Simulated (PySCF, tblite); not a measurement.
# (2-Hydroxy-2-methylpropyl)methylphenylphosphine sulfide (C₁₁H₁₇OPS): geometry, infrared bands, NMR shifts and electronic excitations

Wanted: the infrared bands, NMR shifts and electronic excitations of (2-Hydroxy-2-methylpropyl)methylphenylphosphine sulfide (C₁₁H₁₇OPS) (`CC(C)(O)C[P@@](C)(=S)c1ccccc1`), by calculation.

The runs use tblite 0.8.0 and PySCF 2.14.0, with density-fitted response routines of our own; the level of theory stands in each step. All values are computed, except where a source is named. Atoms are numbered from 0 throughout.

**1. The starting structure**

31 atoms, charge 0, multiplicity 1; geometry from: force field or distance geometry start.

Bonds of the start (Å): C0–C1 1.53, C1–C2 1.52, C1–O3 1.42, C1–C4 1.54, C4–P5 1.84, P5–C6 1.83, P5–S7 1.96, P5–C8 1.80, C8–C9 1.40, C9–C10 1.39, C10–C11 1.39, C11–C12 1.39, C12–C13 1.40, C13–C8 1.40, C0–H14 1.09, C0–H15 1.11, C0–H16 1.10, C2–H17 1.09, C2–H18 1.09, C2–H19 1.10, O3–H20 0.97, C4–H21 1.09, C4–H22 1.09, C6–H23 1.09, C6–H24 1.10, C6–H25 1.10, C9–H26 1.09, C10–H27 1.09, C11–H28 1.09, C12–H29 1.09 and more.

**2. Geometry optimisation with GFN2-xTB**

The job: settings as JSON, then the geometry in Å.

```
{"job": {"kind": "relax", "xc": "GFN2-xTB", "basis": "xTB"}, "charge": 0, "multiplicity": 1}
C     -3.166000    -0.543900     1.242800
C     -2.249500    -0.262000     0.044800
C     -1.797900     1.191500     0.090100
O     -3.033200    -0.478700    -1.124000
C     -1.086500    -1.272900     0.093600
P      0.309400    -1.001400    -1.066400
C      1.221300    -2.563900    -0.826200
S     -0.268000    -0.845100    -2.932100
C      1.381700     0.254600    -0.344800
C      1.775200     1.370700    -1.093000
C      2.598400     2.351300    -0.541400
C      3.032800     2.230300     0.778600
C      2.647100     1.133200     1.545900
C      1.834100     0.149600     0.975800
H     -3.548100    -1.563900     1.221600
H     -4.063000     0.105100     1.218300
H     -2.666300    -0.373600     2.203400
H     -1.177200     1.403800     0.954700
H     -1.272200     1.480100    -0.818100
H     -2.674400     1.859800     0.135200
H     -2.471500    -0.365200    -1.903300
H     -0.668800    -1.324900     1.099000
H     -1.472200    -2.261800    -0.134200
H      2.157600    -2.549300    -1.376300
H      1.439500    -2.727100     0.239500
H      0.613400    -3.411100    -1.176700
H      1.456700     1.494900    -2.128900
H      2.901600     3.212100    -1.132800
H      3.678700     2.998600     1.207800
H      2.997900     1.037500     2.570700
H      1.557400    -0.699000     1.595100
```

Launch:

```bash
OMP_NUM_THREADS=1 python probes_run.py task.json out
```

One launch serves the whole session: the jobs run in the order shown.

**Question.** This job is followed by: GFN2-xTB harmonic vibrations, gas phase; PBE0-D3(BJ)/def2-SVP geometry optimisation, gas phase; GIAO PBE0/pcSseg-1 NMR shielding, non-relativistic, gas phase; TDDFT wB97X-D/def2-SVPD, vertical, gas phase, core orbitals frozen in the response; GIAO HF/pcSseg-1 NMR shielding, non-relativistic, gas phase. What will the session give for the following? strongest single infrared mode (GFN2-xTB); zero-point energy (GFN2-xTB); point group; rotational constants (main isotopes); ¹³C shifts against TMS (PBE0/pcSseg-1, means over atoms taken as alike); ¹H shifts against TMS (PBE0/pcSseg-1, means over atoms taken as alike); ¹⁷O shifts against H2O (PBE0/pcSseg-1); ³¹P shifts against H3PO4 (PBE0/pcSseg-1); ³³S shifts against CS2 (PBE0/pcSseg-1); lowest singlet (wB97X-D/def2-SVPD); brightest single state of those computed; lowest triplet; range of the shift of S7.

As calculated:

```
                                                               quantity                                                         value
                              strongest single infrared mode (GFN2-xTB)                                          863 cm⁻¹, 135 km/mol
                                           zero-point energy (GFN2-xTB)                                                157.4 kcal/mol
                                                            point group                                                            C1
                                   rotational constants (main isotopes)                                          0.77, 0.40, 0.35 GHz
¹³C shifts against TMS (PBE0/pcSseg-1, means over atoms taken as alike)  139.6, 137.1, 136.9, 133.9, 68.9, 46.3, 35.0, 29.8, 26.8 ppm
 ¹H shifts against TMS (PBE0/pcSseg-1, means over atoms taken as alike)      8.13, 7.62, 7.62, 4.49, 2.08, 1.85, 1.63, 1.05, 0.79 ppm
                                 ¹⁷O shifts against H2O (PBE0/pcSseg-1)                                                      88.4 ppm
                               ³¹P shifts against H3PO4 (PBE0/pcSseg-1)                                                      12.2 ppm
                                 ³³S shifts against CS2 (PBE0/pcSseg-1)                                                      -263 ppm
                               measured, and computed on the same scale                                           P5 δ 33.0, 12.2 ppm
                                     lowest singlet (wB97X-D/def2-SVPD)                                   5.22 eV (238 nm), f = 0.002
                               brightest single state of those computed                                  state 10, 6.86 eV, f = 0.319
                                                         lowest triplet                                                       4.12 eV
                                               range of the shift of S7                                              -306 to -263 ppm
```

**Reading.** The optimisation took 49 steps and gained 0.179 eV; among the close pairs (by a distance rule), P5–C8 changed most, from 1.802 to 1.830 Å (GFN2-xTB). All 87 modes are real, so the xTB geometry is a minimum. The strongest single mode, at 863 cm⁻¹, is carried by H24, P5, H23, C6. Unscaled tight-binding wavenumbers are off by several per cent, some by more. Its intensities can rank the bands wrongly. The optimisation took 7 steps and gained 0.237 eV; among the close pairs (by a distance rule), P5–C6 changed most, from 1.854 to 1.820 Å (PBE0/def2-SVP). No frequency check was run at this level, so the end point may be a saddle. The one measured ³¹P shift is missed by -20.7 ppm (computed less measured, unscaled). Vibration, temperature and solvent are missing from the calculation, and it holds one conformer, so part of the miss against the measured shifts is not the functional's. NICS(1)zz of -28 ppm above the planar ring from C8 marks a diatropic (aromatic) ring current. The lowest singlet, at 5.22 eV, is HOMO−1→LUMO 0.86 and is weak; of the 10 states computed, the strongest absorption comes from states 9 to 10 together at 6.86 eV (the last computed, so partners may be missing). The lowest triplet lies 1.10 eV below the lowest singlet (triplets in Tamm-Dancoff, singlets in full TDDFT). In ppm, S7 moves most: its shift spreads over 43 ppm, from -306 (HF/pcSseg-1) to -263 (PBE0/pcSseg-1).

**Sources of the measured values.**

From  License and Terms: This is a supporting information file under the terms of the Creative Commons Attribution , for a solution: ³¹P shift of P5 in CDCl3 against 85 % H3PO4 32.98 ppm.

Wall-clock times with 31 atoms in the input: HF/pcSseg-1 NMR shielding in PySCF, 98 s; PBE0/pcSseg-1 NMR shielding in PySCF, 2.8 min; TDDFT wB97X-D/def2-SVPD in PySCF, 7.6 min; PBE0-D3(BJ)/def2-SVP geometry optimisation in PySCF, 10 min. They ran on one thread of Arm Neoverse V1. Each time covers all that its run computed. The hosts were shared, so the times are rough.
